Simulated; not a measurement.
# Rb2ScTlCl6: normal modes, part 2 of 3

Aim: for Rb2ScTlCl6, relax the cell and get the zone-centre phonons.

DFT PBEsol, scalar-relativistic, plane waves, PAW.

## 3. Full relaxation

input.yaml

```yaml
crystal:
  lattice:
    - [0.0, 5.560581, 5.560581]
    - [5.560581, 0.0, 5.560581]
    - [5.560581, 5.560581, 0.0]
  atoms:
    - { symbol: Rb, position: [0.75, 0.75, 0.75] }
    - { symbol: Rb, position: [0.25, 0.25, 0.25] }
    - { symbol: Sc, position: [0.0, 0.0, 0.0] }
    - { symbol: Tl, position: [0.5, 0.5, 0.5] }
    - { symbol: Cl, position: [0.775306, 0.224694, 0.224694] }
    - { symbol: Cl, position: [0.224694, 0.224694, 0.775306] }
    - { symbol: Cl, position: [0.224694, 0.775306, 0.775306] }
    - { symbol: Cl, position: [0.224694, 0.775306, 0.224694] }
    - { symbol: Cl, position: [0.775306, 0.224694, 0.775306] }
    - { symbol: Cl, position: [0.775306, 0.775306, 0.224694] }
basis:
  ecutwfc: 420
kpoints:
  mp_grid: { grid: [4, 4, 4] }
hamiltonian:
  xc: pbesol
scf:
  occupations: { method: gaussian, width: 0.02 }
output:
  forces: true
  stress: true
  eigenvalues: true
  write_density: true
  write_potential: true
  elf: true
  volumetric_format: npy
relax:
  adjacent_minimum: "off"
  f_tol: 0.005
  max_steps: 80
  cell: { stress_tol: 0.05 }
```

Started as:

```
> dft run input.yaml --threads 2 --pin off --max-ram 5120MiB --backend cpu --events-out ev --progress --plain --runs-dir out
```

The log of the run:

```text
Warning: RAYON_NUM_THREADS=2 ignored (pool sized by the plan → 2); use --threads N
Engine: dft, x86_64-unknown-linux-gnu
Pseudopotentials: kind: paw
Pseudopotential: Rb, paw, valence charge 9, recommended cutoff 420 eV (normal), Rb.paw
Pseudopotential: Sc, paw, valence charge 11, recommended cutoff 420 eV (normal), Sc.paw
Pseudopotential: Tl, paw, valence charge 13, recommended cutoff 420 eV (normal), Tl.paw
Pseudopotential: Cl, paw, valence charge 7, recommended cutoff 420 eV (normal), Cl.paw
Functional definition: PBEsol
  exchange = pbesol_x
  correlation = pbesol_c
Crystal: 10 atoms, lattice volume = 343.867 Å³
Basis set: ecut = 420 eV, 6735 PW (Γ), exchange–correlation on 108×108×108 points (8 copies of the dense FFT grid, shifted against one another)
Bands: 52, of which v1, the nominal top of the filled ones, is band 42 counted from 1 (41 counted from 0)
Symmetry: 48 space group operations
Space group: Fm-3m (ITA 225), of the structure as read, at distance tolerance 7.0e-5 Å
k-points: 8 of 64
Non-local potential: Rb, projectors of the file, l = 0: 3, l = 1: 2, l = 2: 2
Non-local potential: Sc, projectors of the file, l = 0: 3, l = 1: 2, l = 2: 3, l = 3: 1
Non-local potential: Tl, projectors of the file, l = 0: 2, l = 1: 2, l = 2: 2, l = 3: 1
Non-local potential: Cl, projectors of the file, l = 0: 2, l = 1: 2, l = 2: 2
PAW form: soft (Blöchl's): semilocal exchange-correlation on the pseudo side does not see the compensation charge
PAW frozen core: Rb, regenerated for the run's functional, and the local potential with it (the file was generated under x = pbe(κ = 0.804, μ = 0.2195149727645171), c = pbe(β = 0.06672455060314922))
PAW frozen core: Sc, regenerated for the run's functional, and the local potential with it (the file was generated under x = pbe(κ = 0.804, μ = 0.2195149727645171), c = pbe(β = 0.06672455060314922))
PAW frozen core: Tl, regenerated for the run's functional, and the local potential with it (the file was generated under x = pbe(κ = 0.804, μ = 0.2195149727645171), c = pbe(β = 0.06672455060314922))
PAW frozen core: Cl, regenerated for the run's functional, and the local potential with it (the file was generated under x = pbe(κ = 0.804, μ = 0.2195149727645171), c = pbe(β = 0.06672455060314922))
PAW one-centre angular grid: Rb, 110 points (default); XC on 64 Gauss nodes
PAW one-centre angular grid: Sc, 590 points (default); XC on 64 Gauss nodes
PAW one-centre angular grid: Tl, 590 points (default); XC on 64 Gauss nodes
PAW one-centre angular grid: Cl, 110 points (default); XC on 64 Gauss nodes
Initial density: superposition of atomic densities (neutral atoms: chi_scale 0, normalization atom), corrected by the library's trained network
Initial wavefunctions: pseudopotential atomic-orbital guess
Functional: x = pbesol(κ = 0.804, μ = 0.12345679012345678), c = pbesol(β = 0.046)
SCF iter   1: F=—  HF=-26224.087750 eV  |F-HF|=—  |Δ(HF+E_count)|=         —  Δρ=3.21e-3  dr2=5.93e-2  ethr=1.77e-3  ⟨swp⟩=7.0  Hψ=1803  notcnv=0  defer=1
preconditioner: auto → Resta (q_TF=auto, 2.157 Å⁻¹)  ε∞=3.5  [insulator: Δε(μ)=3.352 eV  Ē_g=10.809 eV  σ=0.020 eV  W_gap=1.00  n_scr=58 (ndim 8)  ℏωp=17.0 eV  f_vac=0.119  D(μ)=0.00/eV (n_scr^D=0)  ε∞_Penn≈3.5]
SCF iter   2: F=—  HF=-26224.072167 eV  |F-HF|=—  |Δ(HF+E_count)|=   1.56e-2  Δρ=1.19e-3  dr2=6.77e-3  ethr=7.06e-5  ⟨swp⟩=2.2  Hψ=683  notcnv=0  defer=27
SCF iter   3: F=—  HF=-26224.070881 eV  |F-HF|=—  |Δ(HF+E_count)|=   1.29e-3  Δρ=4.72e-4  dr2=1.30e-3  ethr=8.06e-6  ⟨swp⟩=2.1  Hψ=780  notcnv=0  defer=27
SCF iter   4: F=—  HF=-26224.070784 eV  |F-HF|=—  |Δ(HF+E_count)|=   9.70e-5  Δρ=1.58e-4  dr2=1.62e-4  ethr=1.55e-6  ⟨swp⟩=2.0  Hψ=534  notcnv=0  defer=27
SCF iter   5: F=—  HF=-26224.070821 eV  |F-HF|=—  |Δ(HF+E_count)|=   3.67e-5  Δρ=3.45e-5  dr2=7.14e-6  ethr=1.93e-7  ⟨swp⟩=2.0  Hψ=537  notcnv=0  defer=27
SCF iter   6: F=—  HF=-26224.070730 eV  |F-HF|=—  |Δ(HF+E_count)|=   9.10e-5  Δρ=9.98e-6  dr2=6.64e-7  ethr=8.50e-9  ⟨swp⟩=2.0  Hψ=550  notcnv=0  defer=27
SCF iter   7: F=-26224.070730 eV  HF=-26224.070730 eV  |F-HF|=6.79e-8  |Δ(HF+E_count)|=   4.44e-7  Δρ=2.79e-6  dr2=3.51e-8  ethr=1.19e-10  ⟨swp⟩=15.4  Hψ=3468  notcnv=0
SCF 1 converged in 7 iterations: F = -26224.070730 eV  dr2 = 3.51e-8
relax step   1: F+E_penalty+E_count = -26224.07073004 eV  Δ(F+E_penalty+E_count) = +0.000e0 eV  max|allowed force component| = 1.174e-1 eV/Å  Δτ_max = 0.0000 Å  P = -1.283 GPa  Ω = 343.867 Å³  (7 SCF iters, dr2 threshold 1.00e-7 eV, accepted)
Crystal: 10 atoms, lattice volume = 331.659 Å³
Basis set: ecut = 420 eV, 6423 PW (Γ), exchange–correlation on 108×108×108 points (8 copies of the dense FFT grid, shifted against one another)
Initial density: handed on by an earlier stage of this run
Initial wavefunctions: those handed on with the density
iter 1 solved again at ethr=2.59e-5 eV; its pass at ethr=3.10e-3 eV (dr2=2.18e-2 eV) is discarded
SCF iter   1: F=—  HF=-26224.146215 eV  |F-HF|=—  |Δ(HF+E_count)|=         —  Δρ=1.67e-3  dr2=2.32e-2  ethr=2.59e-5  ⟨swp⟩=2.9  Hψ=1872  notcnv=0
preconditioner: auto → Resta (q_TF=auto, 2.170 Å⁻¹)  ε∞=3.5  [insulator: Δε(μ)=3.271 eV  Ē_g=10.957 eV  σ=0.020 eV  W_gap=1.00  n_scr=58 (ndim 8)  ℏωp=17.3 eV  f_vac=0.100  D(μ)=0.00/eV (n_scr^D=0)  ε∞_Penn≈3.5]
SCF iter   2: F=—  HF=-26224.140321 eV  |F-HF|=—  |Δ(HF+E_count)|=   5.89e-3  Δρ=6.35e-4  dr2=2.31e-3  ethr=2.59e-5  ⟨swp⟩=3.1  Hψ=893  notcnv=0
SCF iter   3: F=—  HF=-26224.139687 eV  |F-HF|=—  |Δ(HF+E_count)|=   6.35e-4  Δρ=3.32e-4  dr2=7.62e-4  ethr=2.75e-6  ⟨swp⟩=2.0  Hψ=494  notcnv=0
SCF iter   4: F=—  HF=-26224.139322 eV  |F-HF|=—  |Δ(HF+E_count)|=   3.65e-4  Δρ=7.05e-5  dr2=1.97e-5  ethr=9.07e-7  ⟨swp⟩=2.0  Hψ=653  notcnv=0
SCF iter   5: F=—  HF=-26224.139336 eV  |F-HF|=—  |Δ(HF+E_count)|=   1.38e-5  Δρ=2.04e-5  dr2=1.88e-6  ethr=2.34e-8  ⟨swp⟩=2.0  Hψ=653  notcnv=0
SCF iter   6: F=-26224.139339 eV  HF=-26224.139339 eV  |F-HF|=2.56e-7  |Δ(HF+E_count)|=   2.78e-6  Δρ=4.31e-6  dr2=7.80e-8  ethr=1.19e-9  ⟨swp⟩=12.1  Hψ=3312  notcnv=0
SCF 2 converged in 6 iterations: F = -26224.139339 eV  dr2 = 7.80e-8
relax step   2: F+E_penalty+E_count = -26224.13933900 eV  Δ(F+E_penalty+E_count) = -6.861e-2 eV  max|allowed force component| = 2.803e-2 eV/Å  Δτ_max = 0.0029 Å  P = -0.503 GPa  Ω = 331.659 Å³  energy of the carried Pulay correction = +3.510e-4 eV  (6 SCF iters, dr2 threshold 1.00e-6 eV, accepted)
Crystal: 10 atoms, lattice volume = 319.173 Å³
Basis set: ecut = 420 eV, 6231 PW (Γ), exchange–correlation on 108×108×108 points (8 copies of the dense FFT grid, shifted against one another)
iter 1 solved again at ethr=1.90e-5 eV; its pass at ethr=3.10e-3 eV (dr2=1.60e-2 eV) is discarded
SCF iter   1: F=—  HF=-26224.156035 eV  |F-HF|=—  |Δ(HF+E_count)|=         —  Δρ=1.68e-3  dr2=1.70e-2  ethr=1.90e-5  ⟨swp⟩=3.0  Hψ=1905  notcnv=0
preconditioner: auto → Resta (q_TF=auto, 2.184 Å⁻¹)  ε∞=3.5  [insulator: Δε(μ)=3.052 eV  Ē_g=11.066 eV  σ=0.020 eV  W_gap=1.00  n_scr=58 (ndim 8)  ℏωp=17.6 eV  f_vac=0.083  D(μ)=0.00/eV (n_scr^D=0)  ε∞_Penn≈3.5]
SCF iter   2: F=—  HF=-26224.151362 eV  |F-HF|=—  |Δ(HF+E_count)|=   4.67e-3  Δρ=7.36e-4  dr2=2.62e-3  ethr=1.90e-5  ⟨swp⟩=3.0  Hψ=697  notcnv=0
SCF iter   3: F=—  HF=-26224.150609 eV  |F-HF|=—  |Δ(HF+E_count)|=   7.54e-4  Δρ=3.80e-4  dr2=7.32e-4  ethr=3.12e-6  ⟨swp⟩=2.1  Hψ=532  notcnv=0
SCF iter   4: F=—  HF=-26224.150381 eV  |F-HF|=—  |Δ(HF+E_count)|=   2.27e-4  Δρ=8.32e-5  dr2=3.02e-5  ethr=8.71e-7  ⟨swp⟩=2.0  Hψ=653  notcnv=0
SCF iter   5: F=—  HF=-26224.150272 eV  |F-HF|=—  |Δ(HF+E_count)|=   1.09e-4  Δρ=2.43e-5  dr2=2.49e-6  ethr=3.60e-8  ⟨swp⟩=2.0  Hψ=728  notcnv=0
SCF iter   6: F=-26224.150275 eV  HF=-26224.150275 eV  |F-HF|=2.04e-7  |Δ(HF+E_count)|=   2.78e-6  Δρ=4.39e-6  dr2=8.20e-8  ethr=7.52e-10  ⟨swp⟩=12.0  Hψ=3340  notcnv=0
SCF 3 converged in 6 iterations: F = -26224.150275 eV  dr2 = 8.20e-8
relax step   3: F+E_penalty+E_count = -26224.15027506 eV  Δ(F+E_penalty+E_count) = -1.094e-2 eV  max|allowed force component| = 1.082e-1 eV/Å  Δτ_max = 0.0295 Å  P = +0.094 GPa  Ω = 319.173 Å³  energy of the carried Pulay correction = +7.233e-4 eV  (6 SCF iters, dr2 threshold 6.32e-7 eV, accepted)
[... 10 lines left out ...]
relax step   4: F+E_penalty+E_count = -26224.15557891 eV  Δ(F+E_penalty+E_count) = -5.304e-3 eV  max|allowed force component| = 1.453e-2 eV/Å  Δτ_max = 0.0157 Å  P = +0.010 GPa  Ω = 322.697 Å³  energy of the carried Pulay correction = +6.168e-4 eV  (5 SCF iters, dr2 threshold 7.32e-7 eV, accepted)
[... 8 lines left out ...]
relax step   5: F+E_penalty+E_count = -26224.15564002 eV  Δ(F+E_penalty+E_count) = -6.111e-5 eV  max|allowed force component| = 2.200e-3 eV/Å  Δτ_max = 0.0017 Å  P = -0.004 GPa  Ω = 322.582 Å³  energy of the carried Pulay correction = +6.203e-4 eV  (4 SCF iters, dr2 threshold 1.32e-8 eV, accepted)
Initial wavefunctions: pseudopotential atomic-orbital guess (no wavefunctions were taken with the density)
iter 1 solved again at ethr=1.88e-8 eV; its pass at ethr=3.10e-3 eV (dr2=1.58e-5 eV) is discarded
SCF iter   1: F=—  HF=-26224.155143 eV  |F-HF|=—  |Δ(HF+E_count)|=         —  Δρ=3.64e-5  dr2=6.83e-7  ethr=1.88e-8  ⟨swp⟩=4.2  Hψ=3161  notcnv=0
preconditioner: auto → Resta (q_TF=auto, 2.180 Å⁻¹)  ε∞=3.5  [insulator: Δε(μ)=3.196 eV  Ē_g=11.076 eV  σ=0.020 eV  W_gap=1.00  n_scr=58 (ndim 8)  ℏωp=17.5 eV  f_vac=0.089  D(μ)=0.00/eV (n_scr^D=0)  ε∞_Penn≈3.5]
SCF iter   2: F=—  HF=-26224.155034 eV  |F-HF|=—  |Δ(HF+E_count)|=   1.09e-4  Δρ=1.82e-5  dr2=1.49e-7  ethr=8.13e-10  ⟨swp⟩=2.0  Hψ=625  notcnv=0
SCF iter   3: F=—  HF=-26224.155034 eV  |F-HF|=—  |Δ(HF+E_count)|=   2.25e-7  Δρ=2.98e-6  dr2=7.07e-9  ethr=1.77e-10  ⟨swp⟩=2.0  Hψ=605  notcnv=0
SCF iter   4: F=—  HF=-26224.155034 eV  |F-HF|=—  |Δ(HF+E_count)|=   6.50e-9  Δρ=5.38e-7  dr2=1.45e-9  ethr=8.42e-12  ⟨swp⟩=2.0  Hψ=749  notcnv=0
SCF iter   5: F=-26224.155034 eV  HF=-26224.155034 eV  |F-HF|=6.18e-11  |Δ(HF+E_count)|=  1.09e-10  Δρ=1.10e-7  dr2=8.16e-11  ethr=1.00e-12  ⟨swp⟩=6.1  Hψ=2381  notcnv=0
SCF 6 converged in 5 iterations: F = -26224.155034 eV  dr2 = 8.16e-11
relax step   6: F+E_penalty+E_count = -26224.15503415 eV  Δ(F+E_penalty+E_count) = +6.059e-4 eV  max|allowed force component| = 2.175e-3 eV/Å  Δτ_max = 0.0000 Å  P = -0.004 GPa  Ω = 322.582 Å³  stress off target by 3.95e-3 GPa  SCF on the basis re-selected at this cell (its energy is not comparable with the rows above)  (5 SCF iters)
basis re-selected at this cell: Δ(F+E_penalty+E_count) = +6.059e-4 eV, ΔP = -0.000 GPa vs the last step (what re-selecting the basis moved, of the pressure what is left beyond the Pulay correction that the steps carried, after the strain that the cell walked since its last selection, with what the two solves' SCF thresholds leave and, on support functions, any second-order correction that the steps lacked; it is no measure of the basis error at this ecutwfc). This SCF's stress stands 3.95e-3 GPa from its target on what of the cell is left free (relax.cell.stress_tol is 5.00e-2 GPa) and its largest allowed force component is 2.18e-3 eV/Å (relax.f_tol is 5.00e-3 eV/Å): within both
SCF converged after 5 iterations
Free energy (F): -26224.155034 eV
Harris-Foulkes:  -26224.155034 eV  (|F-HF|=6.18e-11)
Internal energy: -26224.155034 eV  (E = F + TS)
E sigma→0 (E₀):  -26224.155034 eV
Fermi energy:    4.099528 eV
--- Per-component energies (eV) ---
  E_band       = -604.850907
  E_kinetic    = 1943.991839
  E_local      = -5380.691394  (includes V_loc(G=0)·N_el)
  E_nonlocal   = 922.607067
  E_hartree    = 1813.102723
  E_xc         = -1228.691106
  E_vxc        = -1273.819242  (∫ρ·V_xc dr)
  E_paw        = -19934.737131  (= ΣΔE_a)
  E_vpaw       = -443.145426  (= ΣTr[D̂ρ^β])
  E_aug_tail   = 0.000603  (compensation charges beyond the density's cutoff)
  E_ewald      = -4360.622858
  E_core_change = 0.885224  (= ΣΔE_core)
  E_smearing   = -0.000000  (= −TS)
  E_closure    = 0.000000  (closes the sum)
  Σ components = -26224.155034   (vs F -26224.155034, Δ=0.00e0)
--- Forces (eV/Å), atoms counted from 1 ---
  atom   1  Rb    -0.00000000     0.00000000    -0.00000000
  atom   2  Rb     0.00000000    -0.00000000     0.00000000
  atom   3  Sc     0.00000000    -0.00000000     0.00000000
  atom   4  Tl     0.00000000    -0.00000000     0.00000000
  atom   5  Cl    -0.00217522    -0.00000000     0.00000000
  atom   6  Cl     0.00000000     0.00000000    -0.00217522
  atom   7  Cl     0.00217522    -0.00000000    -0.00000000
  atom   8  Cl     0.00000000    -0.00217522     0.00000000
  atom   9  Cl    -0.00000000     0.00217522     0.00000000
  atom  10  Cl    -0.00000000    -0.00000000     0.00217522
  max |Σ_I F_I| component: 5.93e-18 eV/Å
--- Stress (GPa, compression-positive) ---
       -0.003950       0.000000      -0.000000
        0.000000      -0.003950      -0.000000
       -0.000000      -0.000000      -0.003950
  P = ⅓ Tr σ = -0.0039 GPa (-0.039 kbar)
--- Band table (eV; the first three rows and the last of 8) ---
  k-point 0: bands = ["-46.0081", "-24.7395", "-24.7395", "-24.7395", "-23.1422", "-23.1408", "-11.5103", "-11.0351", "-11.0351", "-11.0351", "-11.0281", "-11.0281", "-7.2301", "-7.2301", "-7.2301", "-7.2053", "-7.2053", "-7.2053", "-6.7182", "-6.7182", "-6.7003", "-6.7003", "-6.7003", "-2.7424", "-0.4755", "-0.4755", "-0.4755", "-0.1816", "-0.1816", "-0.1816", "0.0973", "0.0973", "1.0058", "1.0058", "1.0058", "1.1968", "1.1968", "1.1968", "1.4559", "1.5896", "1.5896", "1.5896", "5.8026", "5.8026", "5.8026", "6.6372", "7.3488", "7.3488", "7.3488", "7.6530", "7.6530", "8.1158"]
  k-point 1: bands = ["-46.0081", "-24.7395", "-24.7395", "-24.7395", "-23.1420", "-23.1410", "-11.4781", "-11.0799", "-11.0358", "-11.0358", "-11.0290", "-11.0290", "-7.2233", "-7.2233", "-7.2140", "-7.2059", "-7.2059", "-7.1990", "-6.7177", "-6.7177", "-6.7018", "-6.7006", "-6.7006", "-2.5525", "-0.7999", "-0.4578", "-0.4578", "-0.1752", "-0.1218", "-0.1218", "0.0996", "0.0996", "0.6107", "0.9047", "0.9047", "1.0563", "1.2243", "1.2243", "1.4790", "1.4790", "1.5273", "2.1342", "5.7618", "5.8483", "5.8483", "6.8646", "6.8646", "6.9351", "7.6476", "8.3881", "8.4034", "8.4034"]
  k-point 2: bands = ["-46.0081", "-24.7395", "-24.7395", "-24.7395", "-23.1415", "-23.1415", "-11.4369", "-11.1335", "-11.0364", "-11.0364", "-11.0299", "-11.0299", "-7.2116", "-7.2116", "-7.2115", "-7.2115", "-7.1962", "-7.1944", "-6.7173", "-6.7173", "-6.7033", "-6.7010", "-6.7010", "-2.2779", "-1.1958", "-0.4422", "-0.4422", "-0.1476", "-0.0316", "-0.0316", "0.0883", "0.0883", "0.3135", "0.7926", "0.7926", "1.1250", "1.2605", "1.2605", "1.3610", "1.3610", "1.4470", "2.5017", "5.6974", "5.8747", "5.8747", "6.6691", "6.6691", "7.3278", "8.0820", "8.4852", "8.9193", "8.9193"]
  k-point 7: bands = ["-46.0081", "-24.7395", "-24.7395", "-24.7395", "-23.1415", "-23.1415", "-11.4341", "-11.1284", "-11.0429", "-11.0429", "-11.0315", "-11.0277", "-7.2054", "-7.2054", "-7.2034", "-7.2018", "-7.1988", "-7.1984", "-6.7331", "-6.7177", "-6.7026", "-6.7026", "-6.7016", "-2.3233", "-0.9383", "-0.2561", "-0.2561", "-0.1785", "-0.1476", "-0.1476", "0.0723", "0.0787", "0.6970", "0.6970", "0.8843", "0.9049", "0.9417", "0.9417", "1.2221", "1.4171", "1.4171", "2.1444", "5.8847", "5.8847", "6.0435", "6.7427", "7.8865", "7.9369", "7.9369", "8.5789", "8.9151", "8.9151"]
--- Relaxed structure (5 steps of the walk, 5 accepted, 1 SCFs on fresh bases) ---
  F+E_penalty+E_count = -26224.15503415 eV   max|allowed force component| = 2.175e-3 eV/Å   (the final SCF, on the basis selected at the relaxed cell)
  cell:  # Å, volume = 322.5821 Å³
    - [-5.174987344642408e-35, 5.443398197101489, 5.443398197101488]
    - [5.443398197101488, 8.20832589661602e-34, 5.443398197101488]
    - [5.443398197101488, 5.443398197101489, -5.09537203289559e-34]
  atoms:
    - { symbol: Rb, position: [0.7499999999999999, 0.7500000000000003, 0.7499999999999999] }
    - { symbol: Rb, position: [0.24999999999999997, 0.25, 0.25] }
    - { symbol: Sc, position: [7.019280576881813e-20, -1.1698800961469708e-19, -6.239360512783832e-20] }
    - { symbol: Tl, position: [0.49999999999999994, 0.5, 0.5] }
    - { symbol: Cl, position: [0.7736566207647723, 0.22634337923522774, 0.22634337923522763] }
    - { symbol: Cl, position: [0.22634337923522765, 0.22634337923522777, 0.7736566207647723] }
    - { symbol: Cl, position: [0.22634337923522746, 0.7736566207647726, 0.7736566207647724] }
    - { symbol: Cl, position: [0.22634337923522768, 0.7736566207647724, 0.22634337923522763] }
    - { symbol: Cl, position: [0.7736566207647724, 0.22634337923522763, 0.7736566207647724] }
    - { symbol: Cl, position: [0.7736566207647724, 0.7736566207647726, 0.22634337923522752] }
```

It took 24 s on 2 threads of Intel Xeon Platinum 8488C (Sapphire Rapids), shared host; peak memory 0.76 GiB.

Step by step:

| step | E - E(step 1) (eV/cell) | largest force component (eV/Å) | pressure (GPa) | volume (Å³) |
| --- | --- | --- | --- | --- |
| 1 | 0.0000 | 0.1174 | -1.28 | 343.87 |
| 2 | -0.0686 | 0.0280 | -0.50 | 331.66 |
| 3 | -0.0795 | 0.1082 | 0.09 | 319.17 |
| 4 | -0.0848 | 0.0145 | 0.01 | 322.70 |
| 5 | -0.0849 | 0.0022 | 0.00 | 322.58 |
| 6 | -0.0843 | 0.0022 | 0.00 | 322.58 |

Step 1 is the start. Step 6 repeats the geometry before it on a plane-wave basis chosen anew for that cell, so its energy need not be comparable with the rows above.

Lengths and angles in the start's conventional setting:

|  | before | after | change |
| --- | --- | --- | --- |
| a (Å) | 11.121 | 10.887 | -2.1 % |
| b (Å) | 11.121 | 10.887 | -2.1 % |
| c (Å) | 11.121 | 10.887 | -2.1 % |
| volume (Å³/atom) | 34.39 | 32.26 | -6.2 % |
| shortest distance (Å) | 2.499 | 2.464 | -1.4 % |
| space group (0.01 Å) | Fm-3m | Fm-3m | same |

Forces and stress were held to the start's 48 operations: a distortion of lower symmetry was not tested.

The maps below are laid out on this run's own conventional cell (a, b, c = 10.887, 10.887, 10.887 Å).

Density in a lattice plane of the grid's cell (edges 10.89 and 10.89 Å, at 0.000 of the third edge), which holds Sc and Tl and Cl.

Ten even steps from ' ' (0.00 e/Å³) to '@' (8.34 e/Å³):
```
==::    ......        ::==::        ......    ::
                                                
..                                              
..::                    ..                    ::
  ::                  ::  ::                  ::
..                    ::..::                    
                        ..                      
                                                
==::        ......    ::==::    ......        ::
@@++..    ..    ..    **%%**    ..    ..    ..++
==::        ......    ::==::    ......        ::
                                                
                        ..                      
..                    ::..::                    
  ::                  ::  ::                  ::
..::                    ..                    ::
..                                              
                                                
==::    ......        ::==::        ......    ::
%%**    ..    ..    ..++@@++..    ..    ..    **
```
Columns run along the first of these edges and rows up along the second, over one cell in 24 and 20 even steps from the bottom left corner. Atoms in the plane (fractional): Sc at (0.00, 0.00), Sc at (0.50, 0.50), Tl at (0.00, 0.50), Tl at (0.50, 0.00), Cl at (0.23, 0.00), Cl at (0.73, 0.50), Cl at (0.00, 0.23), Cl at (0.50, 0.73), Cl at (0.27, 0.50), Cl at (0.77, 0.00), Cl at (0.00, 0.77), Cl at (0.50, 0.27).

ELF in the same plane.

Ten even steps from ' ' (0.00) to '@' (0.87):
```
%%##..**@@@@@@@@==..====::====..==@@@@@@@@**..##
::..  ..**@@@@##::  ::------::  ::##@@@@**......
@@@@##..  ::==::    ..::::::..    ::==::  ..##@@
++@@@@**          ==%%@@@@@@%%==          **@@@@
++@@@@##::      ::##@@@@++@@@@##::      ::##@@@@
@@@@%%==          **@@@@++@@@@**          ==%%@@
::::..    ::==::  ..##@@@@@@##..  ::==::    ..::
----::  ::##@@@@**..  ..::......**@@@@##::  ::--
::====..==@@@@@@@@**..##%%##..**@@@@@@@@==..====
....==..++@@++--@@##--##  ##--##@@--++@@++..==..
::====..==@@@@@@@@**..##%%##..**@@@@@@@@==..====
----::  ::##@@@@**......::..  ..**@@@@##::  ::--
::::..    ::==::  ..##@@@@@@##..  ::==::    ..::
@@@@%%==          **@@@@++@@@@**          ==%%@@
++@@@@##::      ::##@@@@++@@@@##::      ::##@@@@
++@@@@**          ==%%@@@@@@%%==          **@@@@
@@@@##..  ::==::    ..::::::..    ::==::  ..##@@
::......**@@@@##::  ::------::  ::##@@@@**..  ..
%%##..**@@@@@@@@==..====::====..==@@@@@@@@**..##
  ##--##@@--++@@++..==......==..++@@++--@@##--##
```
Columns run along the first of these edges and rows up along the second, over one cell in 24 and 20 even steps from the bottom left corner. Atoms in the plane (fractional): Sc at (0.00, 0.00), Sc at (0.50, 0.50), Tl at (0.00, 0.50), Tl at (0.50, 0.00), Cl at (0.23, 0.00), Cl at (0.73, 0.50), Cl at (0.00, 0.23), Cl at (0.50, 0.73), Cl at (0.27, 0.50), Cl at (0.77, 0.00), Cl at (0.00, 0.77), Cl at (0.50, 0.27).

Both are smooth fields of the valence electrons: close to the nuclei they are not physical.

Outside the cores ELF peaks at 0.88 in the shell around Cl, 0.8 Å from Cl.

(Continued in part 3 of 3.)
